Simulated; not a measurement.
Task: the spin response to a magnetic field of SrMg, space group Fm-3m, with the program through its Python package. Give the script and its output. Settings (first run): PBE, PAW, the default cutoff (420 eV here), 6×6×6 k-points, Gaussian smearing of 0.1 eV, collinear spin.

```
Sr Mg
1.0
     0.00000    3.49951    3.49951
     3.49951    0.00000    3.49951
     3.49951    3.49951    0.00000
Sr Mg
1 1
Cartesian
  3.4995 3.4995 3.4995
  0.0000 0.0000 0.0000
```

Script `srmg.py`:
```python
# -*- coding: utf-8 -*-
import dft as az
from ase import Atoms
import numpy as np
import pandas as pd

atoms = Atoms(
    ["Sr", "Mg"],
    scaled_positions=[
        (0.5, 0.5, 0.5),
        (0.0, 0.0, 0.0),
    ],
    cell=[
        (0.0, 3.4995, 3.4995),
        (3.4995, 0.0, 3.4995),
        (3.4995, 3.4995, 0.0),
    ],
    pbc=True,
)
srmg = az.Crystal.from_ase(atoms)

calc = (
    srmg.calculation()
    .functional("pbe")
    .kpoints(6)
    .occupations("Gaussian", width=0.1)
    .spin("collinear")
)
rows = []
for tesla in [0, 250, 500]:
    r = (calc.magnetic_field(tesla) if tesla else calc).run(threads=1).report
    rows.append((tesla, r["magnetization_mub"], r["free_energy_ev"], r["components"].get("e_zeeman", 0.0)))
print(pd.DataFrame(rows, columns=["B (T)", "moment muB", "F eV", "Zeeman term eV"]).round(4).to_string(index=False))
slope = np.polyfit([row[0] for row in rows], [row[1] for row in rows], 1)[0]
print(f"dM/dB = {1000 * slope:.4f} muB per 1000 T per cell")
```

```console
$ python srmg.py
DeckWarning: basis.ecutwfc = 420 eV, auto-derived from the records' recommended cutoffs: set by Sr (normal level)
RunWarning: this spin-polarised run has no starting moment large enough to seed its density, so its SCF can try parallel moments of its own, which can die out, and starts no order whose moments cancel. Behind that start scf.lower_state_search: light tries no other order and makes no probe for moments, and off searches nothing, so another order or size of moments can lie lower. To look for one, give starting moments (crystal.atoms[].spin, magnetization.per_species, [...]
 B (T)  moment muB       F eV  Zeeman term eV
     0      0.0000 -5467.5762          0.0000
   250      0.2451 -5467.5780         -0.0035
   500      0.3391 -5467.5824         -0.0098
dM/dB = 0.6782 muB per 1000 T per cell
```
(Warnings from the package without file and line, shortened.)

Caveats:
- Total energies depend on the potentials; only differences at equal settings carry meaning. A total without «per atom» is that of the cell as typed.
- For a metal this k-point mesh is coarse: on a finer one energies can move by several to tens of meV an atom and pressures by half a GPa or more, differences at one mesh by less.
- The structure comes from a database of computed cells and needn't be a stable or known phase.
- Orbital magnetism is left out. The response of a metal hangs strongly on mesh and smearing, and a straight-line fit holds only where the moment is linear in the field.
- The whole script took 5.2 s on 1 thread of Intel(R) Xeon(R) 6975P-C (Granite Rapids) (shared host), peak memory 0.44 GiB.

(A comment or docstring line of the script was reworded after the run, the code is as it ran; lines on the test bed's own set-up are left out of the output.)
